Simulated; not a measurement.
# InRh: properties at the relaxed cell, part 3 of 3

This session takes InRh and sets out to relax it again with other functionals.

DFT PBE, scalar-relativistic, plane waves, PAW. The steps go on from the part before. Steps at another level of theory say so in their titles or inputs.

**5. Variant: basis.precision f64, eigensolver.kind davidson, accuracy low, ecutwfc left out**

File input.yaml:

```yaml
crystal:
  lattice:
    - [3.2007145135, 0.0, 0.0]
    - [0.0, 3.2007145135, 0.0]
    - [0.0, 0.0, 3.2007145135]
  atoms:
    - { symbol: In, position: [0.5, 0.5, 0.5] }
    - { symbol: Rh, position: [0.0, 0.0, 0.0] }
basis:
  precision: f64
kpoints:
  mp_grid: { grid: [14, 14, 14] }
hamiltonian:
  xc: pbe
  dispersion: d3bj
scf:
  occupations: { method: gaussian, width: 0.1 }
  eigensolver: { kind: davidson }
output:
  forces: true
  eigenvalues: true
  stress: true
accuracy: low
```

Launch:

```
$ dft run input.yaml --threads 1 --pin off --max-ram 2560MiB --backend cpu --events-out ev --progress --plain --runs-dir out
```

Standard output (excerpt; [...] marks lines left out):

```text
Warning: RAYON_NUM_THREADS=1 ignored (pool sized by the plan → 1); use --threads N
[...]
Pseudopotentials: kind: paw
Pseudopotential: In, paw, valence charge 13, recommended cutoff 420 eV (normal), In.paw
Pseudopotential: Rh, paw, valence charge 17, recommended cutoff 420 eV (normal), Rh.paw
Functional definition: PBE
[...]
Crystal: 2 atoms, lattice volume = 32.790 Å³
[...]
  atom   2  Rh    -0.00000000     0.00000000     0.00000000
[...]
--- Stress (GPa, compression-positive) ---
       -0.000851       0.000000       0.000000
        0.000000      -0.000851       0.000000
       -0.000000       0.000000      -0.000851
  P = ⅓ Tr σ = -0.0009 GPa (-0.009 kbar)
--- Band table (eV; the first three rows and the last of 120) ---
  k-point 0: bands = ["-60.0548", "-27.9757", "-27.9757", "-27.9757", "3.1174", "3.1174", "3.6146", "3.6146", "3.6146", "7.7088", "14.7432", "14.7432", "16.8870", "16.8870", "16.8870", "22.7189", "22.7189", "22.7189", "29.0695"]
[...]
```

Wall time 5 s (1 thread of Arm Neoverse V2, shared host); peak memory 0.32 GiB.

```
    run     ending  energy change  pressure (GPa)  gap (eV)  force (eV/Å)  cycles  time
 step 4  converged              0             0.0      0.00          0.00       -  29 s
variant  converged   0.0 meV/atom             0.0      0.00          0.00       6   5 s
```

The changed input (arithmetic precision, solver and accuracy level) leaves the energy the same to the digits printed.

**6. Relaxed cells side by side**

Lengths are those of the vectors of the cell that was run.

```
functional  a (Å)  b (Å)  c (Å)  volume (Å³/atom)  against the listed cell  gap on the mesh (eV)
       PBE  3.237  3.237  3.237             16.96                   +3.9 %                  0.00
       LDA  3.161  3.161  3.161             15.79                   -3.3 %                  0.00
PBE+D3(BJ)  3.201  3.201  3.201             16.39                   +0.4 %                  0.00
```

**7. Results**

This closing draws on all 3 parts.

```
                                                                                                        quantity         value
                        step 3, run with occupations.method fermi_dirac, occupations.width 0.01 (against step 2)  0.0 meV/atom
step 5, run with basis.precision f64, eigensolver.kind davidson, accuracy low, ecutwfc left out (against step 4)  0.0 meV/atom
```

What this shows: The volumes rise in the order LDA, PBE+D3(BJ), PBE, over 7.4 %. PBE+D3(BJ) comes nearest to the reported cell (+0.4 %).
